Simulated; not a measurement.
# InPt3: antiphase boundaries

This session works out the energy of an antiphase boundary, starting from InPt3. The parent is relaxed first.

Program: an electronic-structure code. Level of theory: DFT PBEsol, scalar-relativistic, plane waves, PAW. These are calculated values, not measurements.

### Step 1. The system as given

It takes space group Pm-3m (No. 221, cubic). The conventional cell has a = 3.988 Å, b = 3.988 Å, c = 3.988 Å, α = 90.00°, β = 90.00°, γ = 90.00°. Around In (site symmetry m-3m) lie 12 Pt at 2.82 Å. Pt (site symmetry 4/mmm) has 4 In at 2.82 Å and 8 Pt at 2.82 Å as nearest neighbours.

Structure file:

```
CELL_PARAMETERS angstrom
3.98800 0.00000 0.00000
0.00000 3.98800 0.00000
0.00000 0.00000 3.98800
ATOMIC_POSITIONS crystal
In 0.00000 0.00000 0.00000
Pt 0.50000 0.50000 0.00000
Pt 0.00000 0.50000 0.50000
Pt 0.50000 0.00000 0.50000
```

Source of the structure: the Crystallography Open Database.

### Step 2. A first look at the start

The input, input.yaml:

```yaml
crystal:
  lattice:
    - [3.988, 0.0, 0.0]
    - [0.0, 3.988, 0.0]
    - [0.0, 0.0, 3.988]
  atoms:
    - { symbol: In, position: [0.0, 0.0, 0.0] }
    - { symbol: Pt, position: [0.5, 0.5, 0.0] }
    - { symbol: Pt, position: [0.0, 0.5, 0.5] }
    - { symbol: Pt, position: [0.5, 0.0, 0.5] }
basis:
  ecutwfc: 420
kpoints:
  mp_grid: { grid: [4, 4, 4] }
hamiltonian:
  xc: pbesol
scf:
  occupations: { method: gaussian, width: 0.1 }
output:
  forces: true
  stress: true
  eigenvalues: true
```

Started as:

```
dft run input.yaml --threads 4 --pin off --max-ram 9216MiB --backend cpu --events-out ev --progress --plain --runs-dir out
```

Output, cut to the lines that bear on the results:

```text
[...]
SCF converged after 6 iterations
Free energy (F): -42678.488634 eV
[...]
E sigma→0 (E₀):  -42678.485590 eV
Entropy (-TS):   -0.006087 eV (-1.522 meV/atom)
Fermi energy:    20.738443 eV
[...]
--- Forces (eV/Å), atoms counted from 1 ---
  atom   1  In    -0.00000000     0.00000000     0.00000000
  atom   2  Pt     0.00000000     0.00000000    -0.00000000
  atom   3  Pt     0.00000000     0.00000000     0.00000000
  atom   4  Pt    -0.00000000    -0.00000000    -0.00000000
[...]
--- Stress (GPa, compression-positive) ---
        0.494480       0.000000       0.000000
        0.000000       0.494480       0.000000
        0.000000       0.000000       0.494480
  P = ⅓ Tr σ = 0.4945 GPa (4.945 kbar)
--- Band table (eV; the first three rows and the last of 10) ---
[...]
```

Wall time 1 s (4 threads of Arm Neoverse V2, shared host); peak memory 0.35 GiB.

Read-out: pressure 0.5 GPa, largest force 0.00 eV/Å, gap on this mesh none (metal). By this gap the next run takes a mesh of 10×10×10.

### Step 3. Full relaxation

Changes to input.yaml since step 2:

```diff
@@ -13,3 +13,3 @@
 kpoints:
-  mp_grid: { grid: [4, 4, 4] }
+  mp_grid: { grid: [10, 10, 10] }
 hamiltonian:
@@ -22 +22,6 @@
   eigenvalues: true
+relax:
+  adjacent_minimum: "off"
+  f_tol: 0.005
+  max_steps: 80
+  cell: { stress_tol: 0.05 }
```

Started as:

```
dft run input.yaml --threads 4 --pin off --max-ram 9216MiB --backend cpu --events-out ev --progress --plain --runs-dir out
```

Output:

```text
Warning: RAYON_NUM_THREADS=4 ignored (pool sized by the plan → 4); use --threads N
Engine: dft, aarch64-unknown-linux-gnu
Pseudopotentials: kind: paw
Pseudopotential: In, paw, valence charge 13, recommended cutoff 420 eV (normal), In.paw
Pseudopotential: Pt, paw, valence charge 18, recommended cutoff 420 eV (normal), Pt.paw
Functional definition: PBEsol
  exchange = pbesol_x
  correlation = pbesol_c
Crystal: 4 atoms, lattice volume = 63.426 Å³
Basis set: ecut = 420 eV, 1237 PW (Γ), exchange–correlation on 54×54×54 points (8 copies of the dense FFT grid, shifted against one another)
Bands: 41, of which v1, the nominal top of the filled ones, is band 34 counted from 1 (33 counted from 0)
Symmetry: 48 space group operations
Space group: Pm-3m (ITA 221), of the structure as read, at distance tolerance 4.0e-5 Å
k-points: 56 of 1000
Non-local potential: In, projectors of the file, l = 0: 2, l = 1: 2, l = 2: 2, l = 3: 2
Non-local potential: Pt, projectors of the file, l = 0: 3, l = 1: 2, l = 2: 2, l = 3: 1
PAW form: soft (Blöchl's): semilocal exchange-correlation on the pseudo side does not see the compensation charge
PAW frozen core: In, regenerated for the run's functional, and the local potential with it (the file was generated under x = pbe(κ = 0.804, μ = 0.2195149727645171), c = pbe(β = 0.06672455060314922))
PAW frozen core: Pt, regenerated for the run's functional, and the local potential with it (the file was generated under x = pbe(κ = 0.804, μ = 0.2195149727645171), c = pbe(β = 0.06672455060314922))
PAW one-centre angular grid: In, 590 points (default); XC on 64 Gauss nodes
PAW one-centre angular grid: Pt, 590 points (default); XC on 64 Gauss nodes
Initial density: superposition of atomic densities (neutral atoms: chi_scale 0, normalization atom), corrected by the library's trained network
Initial wavefunctions: pseudopotential atomic-orbital guess
Functional: x = pbesol(κ = 0.804, μ = 0.12345679012345678), c = pbesol(β = 0.046)
SCF iter   1: F=—  HF=-42678.383336 eV  |F-HF|=—  |Δ(HF+E_count)|=         —  Δρ=9.73e-3  dr2=6.64e-2  ethr=1.77e-3  ⟨swp⟩=6.1  Hψ=8367  notcnv=0  defer=14
preconditioner: auto → Kerker (q_TF=auto, 2.753 Å⁻¹)  [metal: Δε(μ)=0.030 eV  Ē_g=11.639 eV  σ=0.100 eV  W_gap=0.17  n_scr=26 (ndim 8)  ℏωp=30.6 eV  f_vac=0.000  D(μ)=2.90/eV (n_scr^D=26)]
SCF iter   2: F=—  HF=-42678.372297 eV  |F-HF|=—  |Δ(HF+E_count)|=   1.10e-2  Δρ=4.76e-3  dr2=1.78e-2  ethr=9.92e-5  ⟨swp⟩=1.2  Hψ=2943  notcnv=0  defer=16
SCF iter   3: F=—  HF=-42678.368049 eV  |F-HF|=—  |Δ(HF+E_count)|=   4.25e-3  Δρ=8.14e-4  dr2=5.41e-4  ethr=2.65e-5  ⟨swp⟩=2.0  Hψ=2898  notcnv=0  defer=16
SCF iter   4: F=—  HF=-42678.367922 eV  |F-HF|=—  |Δ(HF+E_count)|=   1.27e-4  Δρ=1.66e-4  dr2=3.96e-5  ethr=8.08e-7  ⟨swp⟩=2.5  Hψ=3010  notcnv=0  defer=16
SCF iter   5: F=—  HF=-42678.367923 eV  |F-HF|=—  |Δ(HF+E_count)|=   1.47e-6  Δρ=5.33e-5  dr2=1.74e-6  ethr=5.91e-8  ⟨swp⟩=2.2  Hψ=3094  notcnv=0  defer=16
SCF iter   6: F=—  HF=-42678.367923 eV  |F-HF|=—  |Δ(HF+E_count)|=   6.31e-7  Δρ=1.47e-5  dr2=1.81e-7  ethr=2.59e-9  ⟨swp⟩=2.0  Hψ=3003  notcnv=0  defer=16
SCF iter   7: F=-42678.367923 eV  HF=-42678.367923 eV  |F-HF|=3.33e-9  |Δ(HF+E_count)|=   4.86e-8  Δρ=4.17e-6  dr2=9.35e-9  ethr=1.49e-10  ⟨swp⟩=8.3  Hψ=9132  notcnv=0
SCF 1 converged in 7 iterations: F = -42678.367923 eV  dr2 = 9.35e-9
relax step   1: F+E_penalty+E_count = -42678.36792251 eV  Δ(F+E_penalty+E_count) = +0.000e0 eV  max|allowed force component| = 5.627e-29 eV/Å  Δτ_max = 0.0000 Å  P = +0.829 GPa  Ω = 63.426 Å³  (7 SCF iters, dr2 threshold 1.00e-7 eV, accepted)
Crystal: 4 atoms, lattice volume = 64.138 Å³
Initial density: handed on by an earlier stage of this run
Initial wavefunctions: those handed on with the density
iter 1 solved again at ethr=1.48e-6 eV; its pass at ethr=3.10e-3 eV (dr2=9.90e-4 eV) is discarded
SCF iter   1: F=—  HF=-42678.365823 eV  |F-HF|=—  |Δ(HF+E_count)|=         —  Δρ=1.15e-3  dr2=1.07e-3  ethr=1.48e-6  ⟨swp⟩=1.1  Hψ=9869  notcnv=0
preconditioner: auto → Kerker (q_TF=auto, 2.748 Å⁻¹)  [metal: Δε(μ)=0.011 eV  Ē_g=11.549 eV  σ=0.100 eV  W_gap=0.06  n_scr=26 (ndim 8)  ℏωp=30.4 eV  f_vac=0.000  D(μ)=2.77/eV (n_scr^D=26)]
SCF iter   2: F=—  HF=-42678.365651 eV  |F-HF|=—  |Δ(HF+E_count)|=   1.72e-4  Δρ=6.20e-4  dr2=3.36e-4  ethr=1.48e-6  ⟨swp⟩=1.0  Hψ=2296  notcnv=0
SCF iter   3: F=—  HF=-42678.365593 eV  |F-HF|=—  |Δ(HF+E_count)|=   5.75e-5  Δρ=1.05e-4  dr2=1.21e-5  ethr=5.02e-7  ⟨swp⟩=2.1  Hψ=2899  notcnv=0
SCF iter   4: F=—  HF=-42678.365590 eV  |F-HF|=—  |Δ(HF+E_count)|=   3.64e-6  Δρ=2.94e-5  dr2=9.69e-7  ethr=1.80e-8  ⟨swp⟩=2.5  Hψ=3523  notcnv=0
iter 5 did not close the SCF: its close was put off for the readings that it lacked (scf_convergence_deferred on its scf_iter line)
SCF iter   5: F=-42678.365589 eV  HF=-42678.365589 eV  |F-HF|=5.98e-8  |Δ(HF+E_count)|=   2.75e-7  Δρ=8.91e-6  dr2=8.39e-8  ethr=1.45e-9  ⟨swp⟩=2.4  Hψ=3116  notcnv=0
SCF iter   6: F=-42678.365589 eV  HF=-42678.365589 eV  |F-HF|=1.58e-9  |Δ(HF+E_count)|=   2.70e-8  Δρ=2.54e-6  dr2=3.60e-9  ethr=1.25e-10  ⟨swp⟩=2.0  Hψ=7494  notcnv=0
SCF 2 converged in 6 iterations: F = -42678.365589 eV  dr2 = 3.60e-9
relax step   2: F+E_penalty+E_count = -42678.36558936 eV  Δ(F+E_penalty+E_count) = +2.333e-3 eV  max|allowed force component| = 1.150e-29 eV/Å  Δτ_max = 0.0000 Å  P = -1.693 GPa  Ω = 64.138 Å³  energy of the carried Pulay correction = -3.448e-4 eV  (6 SCF iters, dr2 threshold 4.00e-7 eV, rejected (line search))
Crystal: 4 atoms, lattice volume = 63.658 Å³
iter 1 solved again at ethr=6.64e-7 eV; its pass at ethr=3.10e-3 eV (dr2=4.45e-4 eV) is discarded
SCF iter   1: F=—  HF=-42678.368490 eV  |F-HF|=—  |Δ(HF+E_count)|=         —  Δρ=7.76e-4  dr2=4.80e-4  ethr=6.64e-7  ⟨swp⟩=2.0  Hψ=9873  notcnv=0
preconditioner: auto → Kerker (q_TF=auto, 2.752 Å⁻¹)  [metal: Δε(μ)=0.009 eV  Ē_g=11.618 eV  σ=0.100 eV  W_gap=0.05  n_scr=26 (ndim 8)  ℏωp=30.5 eV  f_vac=0.000  D(μ)=2.77/eV (n_scr^D=26)]
SCF iter   2: F=—  HF=-42678.368416 eV  |F-HF|=—  |Δ(HF+E_count)|=   7.39e-5  Δρ=4.14e-4  dr2=1.45e-4  ethr=6.64e-7  ⟨swp⟩=1.0  Hψ=2296  notcnv=0
SCF iter   3: F=—  HF=-42678.368381 eV  |F-HF|=—  |Δ(HF+E_count)|=   3.55e-5  Δρ=7.05e-5  dr2=6.66e-6  ethr=2.17e-7  ⟨swp⟩=2.1  Hψ=2924  notcnv=0
SCF iter   4: F=—  HF=-42678.368403 eV  |F-HF|=—  |Δ(HF+E_count)|=   2.27e-5  Δρ=2.21e-5  dr2=4.73e-7  ethr=9.95e-9  ⟨swp⟩=2.2  Hψ=2889  notcnv=0
SCF iter   5: F=—  HF=-42678.368399 eV  |F-HF|=—  |Δ(HF+E_count)|=   4.91e-6  Δρ=4.74e-6  dr2=2.19e-8  ethr=7.06e-10  ⟨swp⟩=2.1  Hψ=2877  notcnv=0
SCF iter   6: F=—  HF=-42678.368399 eV  |F-HF|=—  |Δ(HF+E_count)|=   6.88e-9  Δρ=1.51e-6  dr2=1.08e-9  ethr=3.27e-11  ⟨swp⟩=2.0  Hψ=3375  notcnv=0
SCF iter   7: F=—  HF=-42678.368399 eV  |F-HF|=—  |Δ(HF+E_count)|=  8.73e-11  Δρ=2.74e-7  dr2=5.00e-11  ethr=1.61e-12  ⟨swp⟩=2.2  Hψ=3115  notcnv=0
SCF iter   8: F=-42678.368399 eV  HF=-42678.368399 eV  |F-HF|=7.28e-12  |Δ(HF+E_count)|=  1.46e-11  Δρ=8.33e-8  dr2=4.70e-12  ethr=1.00e-12  ⟨swp⟩=4.0  Hψ=7141  notcnv=0
SCF 3 converged in 8 iterations: F = -42678.368399 eV  dr2 = 4.70e-12
relax step   3: F+E_penalty+E_count = -42678.36839854 eV  Δ(F+E_penalty+E_count) = -4.760e-4 eV  max|allowed force component| = 1.102e-28 eV/Å  Δτ_max = 0.0000 Å  P = -0.014 GPa  Ω = 63.658 Å³  energy of the carried Pulay correction = -1.129e-4 eV  (8 SCF iters, accepted)
Initial wavefunctions: pseudopotential atomic-orbital guess (no wavefunctions were taken with the density)
iter 1 solved again at ethr=1.19e-8 eV; its pass at ethr=3.10e-3 eV (dr2=7.95e-6 eV) is discarded
SCF iter   1: F=—  HF=-42678.368506 eV  |F-HF|=—  |Δ(HF+E_count)|=         —  Δρ=3.65e-5  dr2=2.81e-8  ethr=1.19e-8  ⟨swp⟩=4.3  Hψ=15261  notcnv=0
preconditioner: auto → Kerker (q_TF=auto, 2.752 Å⁻¹)  [metal: Δε(μ)=0.010 eV  Ē_g=11.617 eV  σ=0.100 eV  W_gap=0.06  n_scr=26 (ndim 8)  ℏωp=30.5 eV  f_vac=0.000  D(μ)=2.76/eV (n_scr^D=26)]
SCF iter   2: F=—  HF=-42678.368530 eV  |F-HF|=—  |Δ(HF+E_count)|=   2.39e-5  Δρ=1.86e-5  dr2=7.08e-9  ethr=4.19e-11  ⟨swp⟩=2.1  Hψ=3940  notcnv=0
SCF iter   3: F=—  HF=-42678.368530 eV  |F-HF|=—  |Δ(HF+E_count)|=   9.49e-8  Δρ=1.13e-6  dr2=9.31e-11  ethr=1.06e-11  ⟨swp⟩=2.0  Hψ=3771  notcnv=0
iter 4 did not close the SCF: its close was put off for the readings that it lacked (scf_convergence_deferred on its scf_iter line)
SCF iter   4: F=-42678.368530 eV  HF=-42678.368530 eV  |F-HF|=7.28e-12  |Δ(HF+E_count)|=  3.20e-10  Δρ=1.16e-7  dr2=6.90e-12  ethr=1.00e-12  ⟨swp⟩=1.0  Hψ=2296  notcnv=0
iter 5 did not close the SCF: its close was put off for the readings that it lacked (scf_convergence_deferred on its scf_iter line)
SCF iter   5: F=-42678.368530 eV  HF=-42678.368530 eV  |F-HF|=0.00e0  |Δ(HF+E_count)|=  1.46e-11  Δρ=2.24e-8  dr2=6.27e-13  ethr=1.00e-12  ⟨swp⟩=1.0  Hψ=2296  notcnv=0
iter 6 did not close the SCF: its close was put off for the readings that it lacked (scf_convergence_deferred on its scf_iter line)
SCF iter   6: F=-42678.368530 eV  HF=-42678.368530 eV  |F-HF|=7.28e-12  |Δ(HF+E_count)|=  1.46e-11  Δρ=8.35e-9  dr2=6.45e-14  ethr=1.00e-12  ⟨swp⟩=1.0  Hψ=2296  notcnv=0
iter 7 did not close the SCF: its close was put off for the readings that it lacked (scf_convergence_deferred on its scf_iter line)
SCF iter   7: F=-42678.368530 eV  HF=-42678.368530 eV  |F-HF|=2.91e-11  |Δ(HF+E_count)|=  1.46e-11  Δρ=1.84e-9  dr2=2.38e-15  ethr=1.00e-12  ⟨swp⟩=1.0  Hψ=2296  notcnv=0
SCF iter   8: F=-42678.368530 eV  HF=-42678.368530 eV  |F-HF|=1.46e-11  |Δ(HF+E_count)|=  2.18e-11  Δρ=4.73e-10  dr2=1.23e-16  ethr=1.00e-12  ⟨swp⟩=1.0  Hψ=4816  notcnv=0
SCF 4 converged in 8 iterations: F = -42678.368530 eV  dr2 = 1.23e-16
relax step   4: F+E_penalty+E_count = -42678.36852995 eV  Δ(F+E_penalty+E_count) = -1.314e-4 eV  max|allowed force component| = 6.390e-29 eV/Å  Δτ_max = 0.0000 Å  P = -0.015 GPa  Ω = 63.658 Å³  stress off target by 1.54e-2 GPa  SCF on the basis re-selected at this cell (its energy is not comparable with the rows above)  (8 SCF iters)
basis re-selected at this cell: Δ(F+E_penalty+E_count) = -1.314e-4 eV, ΔP = -0.002 GPa vs the last step (what re-selecting the basis moved, of the pressure what is left beyond the Pulay correction that the steps carried, after the strain that the cell walked since its last selection, with what the two solves' SCF thresholds leave and, on support functions, any second-order correction that the steps lacked; it is no measure of the basis error at this ecutwfc). This SCF's stress stands 1.54e-2 GPa from its target on what of the cell is left free (relax.cell.stress_tol is 5.00e-2 GPa) and its largest allowed force component is 6.39e-29 eV/Å (relax.f_tol is 5.00e-3 eV/Å): within both
SCF converged after 8 iterations
Free energy (F): -42678.368530 eV
Harris-Foulkes:  -42678.368530 eV  (|F-HF|=1.46e-11)
Internal energy: -42678.354751 eV  (E = F + TS)
E sigma→0 (E₀):  -42678.361640 eV
Entropy (-TS):   -0.013779 eV (-3.445 meV/atom)
Fermi energy:    20.676013 eV
--- Per-component energies (eV) ---
  E_band       = -402.699429
  E_kinetic    = 2162.496256
  E_local      = -5514.584561  (includes V_loc(G=0)·N_el)
  E_nonlocal   = 978.771610
  E_hartree    = 2080.033021
  E_xc         = -996.189135
  E_vxc        = -1009.542122  (∫ρ·V_xc dr)
  E_paw        = -32035.771317  (= ΣΔE_a)
  E_vpaw       = -1179.907247  (= ΣTr[D̂ρ^β])
  E_aug_tail   = 0.000594  (compensation charges beyond the density's cutoff)
  E_ewald      = -9354.208064
  E_core_change = 1.096846  (= ΣΔE_core)
  E_smearing   = -0.013779  (= −TS)
  E_closure    = -0.000000  (closes the sum)
  Σ components = -42678.368530   (vs F -42678.368530, Δ=0.00e0)
--- Forces (eV/Å), atoms counted from 1 ---
  atom   1  In    -0.00000000     0.00000000    -0.00000000
  atom   2  Pt     0.00000000    -0.00000000     0.00000000
  atom   3  Pt     0.00000000    -0.00000000     0.00000000
  atom   4  Pt    -0.00000000     0.00000000     0.00000000
  max |Σ_I F_I| component: 8.15e-29 eV/Å
--- Stress (GPa, compression-positive) ---
       -0.015392       0.000000       0.000000
        0.000000      -0.015392       0.000000
        0.000000       0.000000      -0.015392
  P = ⅓ Tr σ = -0.0154 GPa (-0.154 kbar)
--- Band table (eV; the first three rows and the last of 56) ---
  k-point 0: bands = ["-77.5116", "-77.4860", "-77.4860", "-31.8346", "-31.8346", "-31.8346", "-31.6707", "-31.6707", "-31.6707", "-31.5707", "-31.5707", "-31.5707", "6.3947", "6.3947", "6.4580", "6.4580", "6.4580", "10.0791", "13.9998", "15.4929", "15.4929", "15.4929", "15.6870", "15.6870", "18.6584", "18.6584", "18.6584", "19.8644", "19.8644", "20.7088", "20.9666", "20.9666", "20.9666", "21.1912", "21.1912", "21.1912", "26.3694", "27.7299", "27.7299", "29.8650", "29.8650"]
  k-point 1: bands = ["-77.5111", "-77.4866", "-77.4860", "-31.8309", "-31.8309", "-31.8285", "-31.6717", "-31.6717", "-31.6710", "-31.5775", "-31.5734", "-31.5734", "6.4016", "6.4088", "6.4596", "6.4642", "6.4642", "10.1998", "14.0760", "15.5109", "15.5378", "15.5378", "15.6173", "15.7764", "18.4734", "18.4734", "18.6140", "19.6888", "19.8569", "20.4196", "20.4196", "20.4979", "20.6002", "21.1915", "21.9292", "21.9292", "26.4120", "27.6870", "27.9983", "29.9336", "29.9336"]
  k-point 2: bands = ["-77.5095", "-77.4882", "-77.4860", "-31.8208", "-31.8208", "-31.8107", "-31.6748", "-31.6748", "-31.6716", "-31.5971", "-31.5807", "-31.5807", "6.4196", "6.4457", "6.4641", "6.4807", "6.4807", "10.5576", "14.2767", "15.3851", "15.5604", "15.6629", "15.6629", "16.0379", "18.0823", "18.0823", "18.4962", "19.0649", "19.7543", "19.8151", "19.8423", "19.8423", "20.3044", "21.1923", "22.9725", "22.9725", "25.8814", "27.5697", "29.2712", "29.7484", "29.7484"]
  k-point 55: bands = ["-77.4945", "-77.4945", "-77.4945", "-31.9201", "-31.8044", "-31.8044", "-31.8044", "-31.5872", "-31.5872", "-31.5791", "-31.5791", "-31.5791", "6.3956", "6.3956", "6.3956", "6.6052", "6.6052", "12.7982", "14.8555", "14.8555", "14.8555", "17.0963", "17.0963", "17.0963", "18.6150", "18.6150", "18.6150", "18.6415", "18.6415", "18.6415", "19.1681", "19.1681", "20.3252", "20.7588", "20.7588", "20.7588", "23.8766", "24.9527", "24.9527", "24.9527", "34.2741"]
--- Relaxed structure (3 steps of the walk, 2 accepted, 1 SCFs on fresh bases) ---
  F+E_penalty+E_count = -42678.36852995 eV   max|allowed force component| = 6.390e-29 eV/Å   (the final SCF, on the basis selected at the relaxed cell)
  cell:  # Å, volume = 63.6581 Å³
    - [3.992863689219857, -8.024708101613482e-36, 1.2037062152420224e-35]
    - [-8.024708101613482e-35, 3.992863689219857, 0.0]
    - [2.8086478355647186e-35, 0.0, 3.992863689219857]
  atoms:
    - { symbol: In, position: [-9.996908513789169e-47, 5.49029300528467e-48, 4.117719753963503e-48] }
    - { symbol: Pt, position: [0.49999999999999994, 0.49999999999999994, -1.372798774221104e-48] }
    - { symbol: Pt, position: [2.082016890044068e-47, 0.49999999999999994, 0.49999999999999994] }
    - { symbol: Pt, position: [0.49999999999999994, -7.068504975748199e-72, 0.49999999999999994] }
```

Wall time 7.3 s (4 threads of Arm Neoverse V2, shared host); peak memory 0.45 GiB.

The steps of the relaxation:

```
step  E - E(step 1) (eV/cell)  largest force component (eV/Å)  pressure (GPa)  volume (Å³)
   1                   0.0000                          0.0000            0.83        63.43
   2                   0.0023                          0.0000           -1.69        64.14
   3                  -0.0005                          0.0000           -0.01        63.66
   4                  -0.0006                          0.0000           -0.02        63.66
```

Step 1 is the start. Step 4 repeats the geometry before it on a plane-wave basis chosen anew for that cell, so its energy need not be comparable with the rows above. Step 2 was tried and not accepted.

|  | before | after | change |
| --- | --- | --- | --- |
| a (Å) | 3.988 | 3.993 | +0.1 % |
| b (Å) | 3.988 | 3.993 | +0.1 % |
| c (Å) | 3.988 | 3.993 | +0.1 % |
| volume (Å³/atom) | 15.86 | 15.91 | +0.4 % |
| shortest distance (Å) | 2.820 | 2.823 | +0.1 % |
| space group (0.01 Å) | Pm-3m | Pm-3m | same |

Forces and stress were held to the start's 48 operations: a distortion of lower symmetry was not tested.

### Step 4. The bulk in the plane's own cell

To let mesh errors cancel, the bulk is computed in a cell built on the (111) plane.

The input, input.yaml:

```yaml
crystal:
  lattice:
    - [5.646761982, 0.0, 0.0]
    - [-2.823380991, 4.8902393255, 0.0]
    - [0.0, 0.0, 6.9158427774]
  atoms:
    - { symbol: In, position: [0.0, 0.0, 0.0] }
    - { symbol: In, position: [0.6666666667, 0.3333333333, 0.3333333333] }
    - { symbol: In, position: [0.3333333333, 0.6666666667, 0.6666666667] }
    - { symbol: Pt, position: [1.0, 0.5, 0.0] }
    - { symbol: Pt, position: [0.6666666667, 0.8333333333, 0.3333333333] }
    - { symbol: Pt, position: [0.3333333333, 0.1666666667, 0.6666666667] }
    - { symbol: Pt, position: [0.5, 0.5, 1.0] }
    - { symbol: Pt, position: [0.8333333333, 0.1666666667, 0.6666666667] }
    - { symbol: Pt, position: [0.1666666667, 0.8333333333, 0.3333333333] }
    - { symbol: Pt, position: [0.5, 1.0, 1.0] }
    - { symbol: Pt, position: [0.1666666667, 0.3333333333, 0.3333333333] }
    - { symbol: Pt, position: [0.8333333333, 0.6666666667, 0.6666666667] }
basis:
  ecutwfc: 420
kpoints:
  mp_grid: { grid: [9, 9, 6] }
hamiltonian:
  xc: pbesol
scf:
  occupations: { method: gaussian, width: 0.1 }
output:
  forces: true
  stress: true
  eigenvalues: true
```

Started as:

```
dft run input.yaml --threads 4 --pin off --max-ram 9216MiB --backend cpu --events-out ev --progress --plain --runs-dir out
```

Output, cut to the lines that bear on the results:

```text
Warning: RAYON_NUM_THREADS=4 ignored (pool sized by the plan → 4); use --threads N
[...]
[... 4 set-up lines as earlier in the session ...]
[...]
Crystal: 12 atoms, lattice volume = 190.974 Å³
Basis set: ecut = 420 eV, 3695 PW (Γ), exchange–correlation on 80×80×96 points (8 copies of the dense FFT grid, shifted against one another)
Bands: 121, of which v1, the nominal top of the filled ones, is band 101 counted from 1 (100 counted from 0)
Symmetry: 36 space group operations
Space group: Pm-3m (ITA 221), of the structure as read, at distance tolerance 5.8e-5 Å
k-points: 62 of 486
[...]
SCF converged after 7 iterations
Free energy (F): -128035.098782 eV
[...]
E sigma→0 (E₀):  -128035.076222 eV
Entropy (-TS):   -0.045120 eV (-3.760 meV/atom)
Fermi energy:    20.675297 eV
[...]
--- Forces (eV/Å), atoms counted from 1 ---
  atom   1  In     0.00000000     0.00000000     0.00000000
  atom   2  In    -0.00000000    -0.00000000    -0.00000000
  atom   3  In     0.00000000     0.00000000     0.00000000
  atom   4  Pt     0.00000000     0.00000000     0.00000000
  atom   5  Pt    -0.00000000     0.00000000     0.00000000
  atom   6  Pt     0.00000000     0.00000000     0.00000000
  atom   7  Pt     0.00000000    -0.00000000     0.00000000
  atom   8  Pt     0.00000000     0.00000000     0.00000000
[...]
--- Stress (GPa, compression-positive) ---
        0.029857       0.000000      -0.000000
        0.000000       0.029857       0.000000
       -0.000000       0.000000      -0.010834
  P = ⅓ Tr σ = 0.0163 GPa (0.163 kbar)
--- Band table (eV; the first three rows and the last of 62) ---
[...]
```

Wall time 14 s (4 threads of Arm Neoverse V2, shared host); peak memory 1.4 GiB.

### Step 5. The (111) antiphase boundary, shift by [0.5, 0.5, 0] of the cube

The upper half of the cell takes the other sublattice, which makes two boundaries. Atoms and height relax; energies count from the bulk on a matched mesh, -10669.5897 eV an atom.

The cell holds 6 In, 18 Pt: a = 5.647 Å, b = 5.647 Å, c = 13.832 Å, α = 90.00°, β = 90.00°, γ = 120.00°.

(Continued in part 2 of 2.)
